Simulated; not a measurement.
# Ti (Titanium) (101): surface energy and levels, part 2 of 3

This session takes Ti (Titanium) and sets out to cut the (101) surface, relax it and get its surface energy and levels.

DFT PBEsol, scalar-relativistic, plane waves, PAW.

### Step 4. Single point on the unrelaxed (101) slab

A dipole layer in the vacuum cancels the field that periodic copies would set up if the slab's two faces differ.

Input file input.yaml:

```yaml
crystal:
  lattice:
    - [2.9004758373, 0.0, 0.0]
    - [-1.4502379187, 5.2331757104, 0.0]
    - [0.0, 0.0, 26.3853098286]
  atoms:
    - { symbol: Ti, position: [0.7881949866, 0.5763899732, 0.2842490783] }
    - { symbol: Ti, position: [0.0573943968, 0.1147887935, 0.2981684926] }
    - { symbol: Ti, position: [0.4033914477, 0.8067828954, 0.3677655641] }
    - { symbol: Ti, position: [0.6725908579, 0.3451817158, 0.3816849784] }
    - { symbol: Ti, position: [0.0185879088, 0.0371758176, 0.4512820499] }
    - { symbol: Ti, position: [0.287787319, 0.575574638, 0.4652014642] }
    - { symbol: Ti, position: [0.6337843699, 0.2675687398, 0.5347985358] }
    - { symbol: Ti, position: [0.9029837801, 0.8059675602, 0.5487179501] }
    - { symbol: Ti, position: [0.248980831, 0.4979616621, 0.6183150216] }
    - { symbol: Ti, position: [0.5181802412, 0.0363604824, 0.6322344359] }
    - { symbol: Ti, position: [0.8641772922, 0.7283545843, 0.7018315074] }
    - { symbol: Ti, position: [0.1333767023, 0.2667534047, 0.7157509217] }
basis:
  ecutwfc: 420
kpoints:
  mp_grid: { grid: [12, 7, 1] }
hamiltonian:
  xc: pbesol
scf:
  occupations: { method: gaussian, width: 0.1 }
output:
  forces: true
  stress: true
  eigenvalues: true
  write_density: true
  write_potential: true
  elf: true
  volumetric_format: npy
efield:
  axis: 3
  dipole_correction: true
```

Started as:

```bash
$ dft run input.yaml --threads 1 --pin off --max-ram 2560MiB --backend cpu --events-out ev --progress --plain --runs-dir out
```

Output:

```text
Warning: crystal.symmetry: narrowed to the stabiliser of the k-point mesh — unitary ops 2 → 1; excluded 1 operation that carries a point of the 12×7×1 mesh (shift [0, 0, 0]) off the mesh (the run samples exactly the mesh kpoints.mp_grid names, as under crystal.symmetry.detect: false, and its converged state has the mesh's symmetry, not the crystal's; ε∞, the Born charges and the force constants of a linear response (`dielectric:` by the response, `phonons.method: dfpt`) are averaged over those of the crystal's operations that the state keeps within a tolerance, where `mesh_tensors`, `unaveraged_element` or `gamma_mean_max_change_ev_ang2` stands beside them; a row that `dielectric.field_direction` solves alone is averaged likewise, with nothing beside; a Γ-centred mesh of equal divisions is mapped onto itself by every operation and keeps the whole group, as does a half-shifted one under kpoints.further_shifts: images)
Warning: RAYON_NUM_THREADS=1 ignored (pool sized by the plan → 1); use --threads N
Engine: dft, aarch64-unknown-linux-gnu
Pseudopotentials: kind: paw
Pseudopotential: Ti, paw, valence charge 12, recommended cutoff 420 eV (normal), Ti.paw
Functional definition: PBEsol
  exchange = pbesol_x
  correlation = pbesol_c
Crystal: 12 atoms, lattice volume = 400.495 Å³
Basis set: ecut = 420 eV, 7769 PW (Γ), exchange–correlation on 40×80×360 points (8 copies of the dense FFT grid, shifted against one another)
Bands: 87, of which v1, the nominal top of the filled ones, is band 72 counted from 1 (71 counted from 0)
Symmetry: 1 space group operations
k-points: 43 of 84 (time reversal used)
Non-local potential: Ti, projectors of the file, l = 0: 3, l = 1: 2, l = 2: 3, l = 3: 1
PAW form: soft (Blöchl's): semilocal exchange-correlation on the pseudo side does not see the compensation charge
PAW frozen core: Ti, regenerated for the run's functional, and the local potential with it (the file was generated under x = pbe(κ = 0.804, μ = 0.2195149727645171), c = pbe(β = 0.06672455060314922))
PAW one-centre angular grid: Ti, 590 points (default); XC on 64 Gauss nodes
Initial density: superposition of atomic densities (neutral atoms: chi_scale 0, normalization atom), corrected by the library's trained network
Initial wavefunctions: pseudopotential atomic-orbital guess
Functional: x = pbesol(κ = 0.804, μ = 0.12345679012345678), c = pbesol(β = 0.046)
SCF iter   1: F=—  HF=-29682.707564 eV  |F-HF|=—  |Δ(HF+E_count)|=         —  Δρ=8.28e-3  dr2=5.19e-1  ethr=1.77e-3  p=-0.000 e·Å  D=-5.32e-13 V/Å  ΔV_dip=0.00 eV  dr2_dipole=6.22e-8  V_vac-E_F(+/−)=4.05/4.05 eV  ⟨swp⟩=9.5  Hψ=17599  notcnv=0
efield: sawtooth ramp at fractional position 0.9500 (placed from the atoms, in the widest stretch of the axis that holds none; the zero of the levels goes with the place), width 0.1000; the density the first Hamiltonian is built on has a dipole p = -0.000 e·Å; the dipole correction subtracts the counter field D = -5.32e-13 V/Å, which shifts the + side's vacuum level by +0.00 eV against the − side's; the planar-averaged density in the ramp window peaks in size at 1.5e-4 e/Å³
preconditioner: auto → LDOS  [metal: Δε(μ)=0.006 eV  Ē_g=2.294 eV  σ=0.100 eV  W_gap=0.03  n_scr=72 (ndim 8)  ℏωp=12.9 eV  f_vac=0.435  D(μ)=18.16/eV (n_scr^D=172)  β→1.0]
SCF iter   2: F=—  HF=-29682.677401 eV  |F-HF|=—  |Δ(HF+E_count)|=   3.02e-2  Δρ=4.67e-3  dr2=1.22e-1  ethr=3.61e-4  p=-0.000 e·Å  D=-9.12e-6 V/Å  ΔV_dip=0.00 eV  dr2_dipole=2.84e-6  V_vac-E_F(+/−)=4.22/4.22 eV  ⟨swp⟩=3.0  Hψ=8457  notcnv=0  defer=157
SCF iter   3: F=—  HF=-29682.659164 eV  |F-HF|=—  |Δ(HF+E_count)|=   1.82e-2  Δρ=1.60e-3  dr2=2.11e-2  ethr=8.47e-5  p=-0.000 e·Å  D=-1.58e-5 V/Å  ΔV_dip=0.00 eV  dr2_dipole=1.36e-6  V_vac-E_F(+/−)=4.17/4.17 eV  ⟨swp⟩=3.0  Hψ=7567  notcnv=0  defer=157
SCF iter   4: F=—  HF=-29682.658032 eV  |F-HF|=—  |Δ(HF+E_count)|=   1.13e-3  Δρ=4.46e-4  dr2=1.92e-3  ethr=1.47e-5  p=-0.000 e·Å  D=-1.12e-5 V/Å  ΔV_dip=0.00 eV  dr2_dipole=3.56e-10  V_vac-E_F(+/−)=4.18/4.18 eV  ⟨swp⟩=2.0  Hψ=4215  notcnv=0  defer=157
SCF iter   5: F=—  HF=-29682.657992 eV  |F-HF|=—  |Δ(HF+E_count)|=   4.00e-5  Δρ=3.27e-4  dr2=1.15e-3  ethr=1.33e-6  p=-0.000 e·Å  D=-1.68e-5 V/Å  ΔV_dip=0.00 eV  dr2_dipole=5.35e-9  V_vac-E_F(+/−)=4.16/4.16 eV  ⟨swp⟩=2.4  Hψ=4648  notcnv=0  defer=157
SCF iter   6: F=—  HF=-29682.657984 eV  |F-HF|=—  |Δ(HF+E_count)|=   7.79e-6  Δρ=6.61e-5  dr2=4.11e-5  ethr=7.97e-7  p=-0.000 e·Å  D=-9.83e-6 V/Å  ΔV_dip=0.00 eV  dr2_dipole=2.09e-7  V_vac-E_F(+/−)=4.15/4.15 eV  ⟨swp⟩=2.0  Hψ=4142  notcnv=0  defer=157
SCF iter   7: F=—  HF=-29682.657954 eV  |F-HF|=—  |Δ(HF+E_count)|=   3.07e-5  Δρ=3.23e-5  dr2=8.39e-6  ethr=2.85e-8  p=-0.000 e·Å  D=-7.92e-6 V/Å  ΔV_dip=0.00 eV  dr2_dipole=1.81e-9  V_vac-E_F(+/−)=4.14/4.14 eV  ⟨swp⟩=3.2  Hψ=5664  notcnv=0  defer=157
SCF iter   8: F=—  HF=-29682.657956 eV  |F-HF|=—  |Δ(HF+E_count)|=   2.38e-6  Δρ=1.10e-5  dr2=1.38e-6  ethr=5.83e-9  p=-0.000 e·Å  D=-3.65e-6 V/Å  ΔV_dip=0.00 eV  dr2_dipole=1.06e-8  V_vac-E_F(+/−)=4.14/4.14 eV  ⟨swp⟩=2.0  Hψ=4861  notcnv=0  defer=157
SCF iter   9: F=—  HF=-29682.657957 eV  |F-HF|=—  |Δ(HF+E_count)|=   6.91e-7  Δρ=7.85e-6  dr2=6.50e-7  ethr=9.60e-10  p=-0.000 e·Å  D=-2.57e-6 V/Å  ΔV_dip=0.00 eV  dr2_dipole=1.65e-9  V_vac-E_F(+/−)=4.14/4.14 eV  ⟨swp⟩=2.3  Hψ=5609  notcnv=0  defer=157
SCF iter  10: F=-29682.657957 eV  HF=-29682.657957 eV  |F-HF|=5.48e-8  |Δ(HF+E_count)|=   6.32e-8  Δρ=2.95e-6  dr2=7.38e-8  ethr=6.94e-11  p=-0.000 e·Å  D=-8.11e-7 V/Å  ΔV_dip=0.00 eV  dr2_dipole=9.15e-11  V_vac-E_F(+/−)=4.14/4.14 eV  ⟨swp⟩=23.3  Hψ=31385  notcnv=0
SCF 1 converged in 10 iterations: F = -29682.657957 eV  dr2 = 7.38e-8
WARN: The output density's exchange-correlation potential varies sharply where the density is thin. Do not read a vacuum level from v_tot or v_xc, or from such a field of the output density. On a cell that repeats whose density bears no net charge and no dipole along the vacuum's axis use v_es (v_loc + v_h of the components); under efield.dipole_correction with no amplitude use v_es + v_field, which holds any external_charges[].barrier, or the levels of the report's work_function block, which leave it out; under a non-zero efield.amplitude the vacuum is tilted and has no level; on a cell that repeats and bears such a dipole with no correction it is tilted too, and efield.dipole_correction with no amplitude gives each side of its ramp a level where efield: is served; in a cell that repeats whose density bears a net charge (total_charge, or a fill off its count) it is curved and has none; of a slab under crystal.periodic whose density bears no net charge use v_es, which has a level on each side, short of where the two are joined; of another it falls or rises all the way out and has none; of a slab beside external_charges read slab_vacuum_level instead, which it has where they leave it neutral. The grid or the basis barely resolves most such structure, and the values can differ between equally converged runs; as a rule a tighter scf.convergence.dr2_threshold does not remove it. Where the density itself ripples (under the LDA too) a higher basis.ecutwfc lessens it. The files hold the spikes' plane waves up to the density's cutoff. Files: v_tot_of_output_density and the like, and their columns of v_z.tsv (output.write_potential); v_xc_of_output_density and the like, and their columns of v_comp_z.tsv (output.write_potential_components). Measured: with its Gaussian average of σ = 0.25 Å subtracted twice, the exchange-correlation potential is over 0.1 eV at 3726 of the grid points where the equally averaged density (valence and model cores) is under 1e-3 e/Å³, and 0.769 eV at the most among them, at an averaged density of 1.4e-7 e/Å³. See output.write_potential in the manual, Limitations
SCF converged after 10 iterations
Free energy (F): -29682.657957 eV
Harris-Foulkes:  -29682.657957 eV  (|F-HF|=5.48e-8)
Internal energy: -29682.559909 eV  (E = F + TS)
E sigma→0 (E₀):  -29682.608933 eV
Entropy (-TS):   -0.098048 eV (-8.171 meV/atom)
Fermi energy:    4.991524 eV
Dipole field:    D = 0.000008 V/Å  (p = 0.000018 e·Å, saw-weighted, corrected)
Work function:   Φ+ = 4.1394 eV   Φ− = 4.1396 eV
Levels:          The Fermi level and band energies are counted from a zero that moves with the ramp; work functions are not
--- Per-component energies (eV) ---
  E_band       = -3074.649064
  E_kinetic    = 3266.738893
  E_local      = -147080.726996  (includes V_loc(G=0)·N_el)
  E_nonlocal   = 116.673692
  E_hartree    = 72062.023326
  E_xc         = -1156.397080
  E_vxc        = -1452.716237  (∫ρ·V_xc dr)
  E_paw        = -12271.466488  (= ΣΔE_a)
  E_vpaw       = -2048.664810  (= ΣTr[D̂ρ^β])
  E_aug_tail   = 0.001288  (compensation charges beyond the density's cutoff)
  E_efield     = 0.000000  (sawtooth field / dipole correction)
  E_vefield    = 0.000000  (∫n·V_field dr)
  E_ewald      = 55378.920844
  E_core_change = 1.672612  (= ΣΔE_core)
  E_smearing   = -0.098048  (= −TS)
  E_closure    = -0.000000  (closes the sum)
  Σ components = -29682.657957   (vs F -29682.657957, Δ=0.00e0)
--- Forces (eV/Å), atoms counted from 1 ---
  atom   1  Ti     0.00008244    -0.10799284     0.39895030
  atom   2  Ti    -0.00059359     0.31256782     0.33032989
  atom   3  Ti    -0.00024060    -0.20628541    -0.36598649
  atom   4  Ti    -0.00013675    -0.04479322    -0.37338889
  atom   5  Ti    -0.00128451     0.07595251     0.06162033
  atom   6  Ti     0.00135945    -0.03364637    -0.04243426
  atom   7  Ti    -0.00135945     0.03364512     0.04244292
  atom   8  Ti     0.00128496    -0.07594700    -0.06160329
  atom   9  Ti     0.00013637     0.04479782     0.37337262
  atom  10  Ti     0.00024077     0.20626431     0.36594876
  atom  11  Ti     0.00059378    -0.31257165    -0.33032959
  atom  12  Ti    -0.00008247     0.10801419    -0.39892881
  max |Σ_I F_I| component: 6.51e-6 eV/Å
--- Stress (GPa, compression-positive) ---
       -2.270029       0.000300       0.003496
        0.000300      -1.583303      -0.205508
        0.003496      -0.205508      -1.302396
  P = ⅓ Tr σ = -1.7186 GPa (-17.186 kbar)
--- Band table (eV; the first three rows and the last of 43) ---
  k-point 0: bands = ["-51.6437", "-51.6436", "-51.5134", "-51.5089", "-51.4872", "-51.4492", "-51.4021", "-51.3684", "-51.3529", "-51.3516", "-51.3449", "-51.3403", "-28.2713", "-28.2467", "-28.1953", "-28.1833", "-28.1812", "-28.1576", "-28.1306", "-28.1058", "-28.0296", "-27.9244", "-27.8804", "-27.8069", "-27.7888", "-27.7888", "-27.7254", "-27.6968", "-27.6675", "-27.6649", "-27.6585", "-27.6559", "-27.6321", "-27.6273", "-27.6094", "-27.6069", "-27.5876", "-27.5807", "-27.5733", "-27.5720", "-27.5501", "-27.5467", "-27.5147", "-27.4969", "-27.4830", "-27.4688", "-27.4542", "-27.4340", "-1.0449", "-0.4341", "0.4229", "1.3355", "2.0209", "2.2945", "2.3508", "2.4637", "2.6806", "2.7498", "3.1709", "3.1965", "3.9216", "3.9517", "4.1206", "4.2323", "4.3502", "4.4890", "4.7845", "4.8582", "4.9590", "4.9839", "5.0726", "5.1682", "5.3699", "5.5630", "5.5993", "5.6632", "5.8813", "5.9067", "6.0116", "6.0264", "6.0489", "6.0804", "6.1136", "6.1485", "6.1642", "6.2608", "6.2753"]
  k-point 1: bands = ["-51.6412", "-51.6411", "-51.5136", "-51.5108", "-51.4840", "-51.4460", "-51.4002", "-51.3733", "-51.3618", "-51.3589", "-51.3463", "-51.3296", "-28.2531", "-28.2339", "-28.1906", "-28.1819", "-28.1527", "-28.1280", "-28.1162", "-28.0792", "-28.0207", "-27.9311", "-27.8870", "-27.8282", "-27.7921", "-27.7920", "-27.7586", "-27.7057", "-27.6953", "-27.6641", "-27.6556", "-27.6491", "-27.6385", "-27.6280", "-27.6275", "-27.5963", "-27.5923", "-27.5741", "-27.5687", "-27.5639", "-27.5531", "-27.5442", "-27.5276", "-27.5145", "-27.4864", "-27.4711", "-27.4654", "-27.4378", "-0.9098", "-0.3053", "0.5428", "1.4446", "2.1050", "2.2277", "2.2747", "2.3702", "2.5184", "2.7683", "3.0920", "3.2559", "3.7388", "4.0384", "4.2070", "4.2236", "4.3633", "4.3753", "4.7015", "4.8241", "4.9303", "4.9531", "5.0915", "5.1867", "5.3465", "5.4580", "5.5847", "5.7111", "5.7779", "5.8010", "5.8266", "5.9428", "5.9593", "6.0048", "6.0313", "6.0482", "6.1376", "6.1703", "6.1828"]
  k-point 2: bands = ["-51.6351", "-51.6350", "-51.5164", "-51.5155", "-51.4717", "-51.4361", "-51.3979", "-51.3923", "-51.3773", "-51.3629", "-51.3444", "-51.3228", "-28.2164", "-28.2127", "-28.1562", "-28.1422", "-28.0919", "-28.0779", "-28.0598", "-28.0454", "-27.9709", "-27.9465", "-27.9006", "-27.8745", "-27.8141", "-27.7990", "-27.7988", "-27.7655", "-27.7456", "-27.6917", "-27.6784", "-27.6571", "-27.6567", "-27.6303", "-27.6190", "-27.5963", "-27.5929", "-27.5915", "-27.5772", "-27.5600", "-27.5452", "-27.5440", "-27.5247", "-27.5240", "-27.5128", "-27.4782", "-27.4737", "-27.4492", "-0.5175", "0.0652", "0.8825", "1.6369", "1.7472", "1.8955", "2.2093", "2.3350", "2.5698", "2.8022", "3.0370", "3.2199", "3.5790", "3.8911", "4.0134", "4.2228", "4.4096", "4.5152", "4.5526", "4.6422", "4.7811", "4.8738", "5.0252", "5.1491", "5.2164", "5.4224", "5.5208", "5.5827", "5.6299", "5.7198", "5.7244", "5.7638", "5.8455", "5.9282", "5.9355", "5.9643", "5.9973", "6.0036", "6.0394"]
  k-point 42: bands = ["-51.5846", "-51.5846", "-51.4686", "-51.4686", "-51.3750", "-51.3721", "-51.3666", "-51.3498", "-51.3404", "-51.3375", "-51.3251", "-51.3210", "-28.2125", "-28.2080", "-28.1779", "-28.1674", "-28.1471", "-28.1409", "-28.0984", "-28.0972", "-28.0790", "-28.0466", "-28.0205", "-27.9888", "-27.9653", "-27.9590", "-27.9296", "-27.9057", "-27.8869", "-27.8478", "-27.8151", "-27.7756", "-27.7577", "-27.7345", "-27.7253", "-27.7165", "-27.7147", "-27.7002", "-27.6814", "-27.6589", "-27.6422", "-27.6326", "-27.6163", "-27.6076", "-27.5930", "-27.5762", "-27.5719", "-27.5339", "2.3687", "2.5287", "2.5510", "2.6399", "2.6786", "2.8636", "2.9173", "2.9889", "3.0675", "3.1767", "3.2965", "3.3947", "3.4600", "3.6161", "3.8294", "3.8992", "4.0457", "4.1552", "4.1942", "4.2449", "4.3190", "4.5047", "4.6421", "4.8848", "5.0067", "5.2209", "5.3054", "5.3640", "5.4036", "5.4923", "5.5286", "5.6864", "5.7416", "5.9113", "5.9670", "6.0591", "6.2161", "6.2711", "6.3578"]
```

It took 5.2 min on 1 thread of Arm Neoverse V1, shared host; peak memory 1.2 GiB.

This gives work function 4.14 eV.

Plane-averaged electrostatic potential energy of an electron across the slab, counted from the Fermi level:

(z (Å), V (eV)): (1.76, 4.14), (2.35, 4.14), (2.64, 4.14), (3.22, 4.14), (3.52, 4.13), (4.10, 4.12), (4.69, 4.07), (4.98, 4.01), (5.57, 3.65), (5.86, 3.21), (6.45, 0.99), (7.04, -5.99), (7.33, -10.00), (7.92, -10.93), (8.21, -7.48), (8.80, -1.74), (9.09, -3.77), (9.67, -11.10), (10.26, -9.61), (10.55, -5.60), (11.14, -2.49), (11.43, -5.74), (12.02, -11.81), (12.61, -7.76), (12.90, -3.78), (13.49, -3.78), (13.78, -7.76), (14.37, -11.82), (14.95, -5.74), (15.24, -2.49), (15.83, -5.60), (16.12, -9.61), (16.71, -11.10), (17.30, -3.77), (17.59, -1.74), (18.18, -7.48), (18.47, -10.93), (19.06, -10.00), (19.35, -5.99), (19.94, 0.99), (20.52, 3.21), (20.82, 3.65), (21.40, 4.01), (21.69, 4.07), (22.28, 4.12), (22.87, 4.13), (23.16, 4.14), (23.75, 4.14), (24.04, 4.14), (24.63, 4.14)

Axes a, b and c in the maps are those of this run's conventional cell (a, b, c = 10.466, 2.900, 26.385 Å).

Density in a lattice plane of the grid's cell (edges 10.47 and 26.39 Å, at 0.000 of the third edge), which holds Ti.

Values in e/Å³, 12 rows by 6 columns:
```
0.00 0.00 0.00 0.00 0.00 0.00
0.00 0.00 0.00 0.00 0.00 0.00
0.08 0.39 0.07 0.06 0.11 0.08
0.22 0.22 0.23 0.57 0.17 0.43
0.18 0.19 0.22 0.24 0.24 0.25
0.21 0.22 0.30 0.17 0.38 0.24
0.50 0.23 0.20 0.23 0.56 0.17
0.29 0.17 0.22 0.22 0.24 0.25
0.07 0.10 0.08 0.06 0.09 0.28
0.00 0.00 0.00 0.00 0.00 0.00
0.00 0.00 0.00 0.00 0.00 0.00
0.00 0.00 0.00 0.00 0.00 0.00
```
Columns run along the first of these edges and rows up along the second, over one cell in 6 and 12 even steps from the bottom left corner. Atoms in the plane (fractional): Ti at (0.79, 0.28), Ti at (0.06, 0.30), Ti at (0.40, 0.37), Ti at (0.67, 0.38), Ti at (0.02, 0.45), Ti at (0.29, 0.47), Ti at (0.63, 0.53), Ti at (0.90, 0.55), Ti at (0.25, 0.62), Ti at (0.52, 0.63), Ti at (0.86, 0.70), Ti at (0.13, 0.72).

ELF in the same plane.

Ten even steps from ' ' (0.00) to '@' (0.78):
```
                    
                    
                    
..    ::::::..--..  
==--..%%++@@==@@::  
==##++%%--%%==++##++
++@@::::==##::##==++
==##******==::%%**--
..==++%%--**##==..  
--%%--::++%%..::@@--
..==..**--==####--::
--**%%++==++--##==++
++==**..##::::--%%**
%%**====%%==**--**--
....@@++%%**%%..==::
....--..::::::..  ..
                    
                    
                    
                    
```
Columns run along the first of these edges and rows up along the second, over one cell in 10 and 20 even steps from the bottom left corner. Atoms in the plane (fractional): Ti at (0.79, 0.28), Ti at (0.06, 0.30), Ti at (0.40, 0.37), Ti at (0.67, 0.38), Ti at (0.02, 0.45), Ti at (0.29, 0.47), Ti at (0.63, 0.53), Ti at (0.90, 0.55), Ti at (0.25, 0.62), Ti at (0.52, 0.63), Ti at (0.86, 0.70), Ti at (0.13, 0.72).

Both are smooth fields of the valence electrons: close to the nuclei they are not physical.

Outside the cores ELF peaks at 0.79 between the atoms, 1.9 Å from Ti.

(Continued in part 3 of 3.)
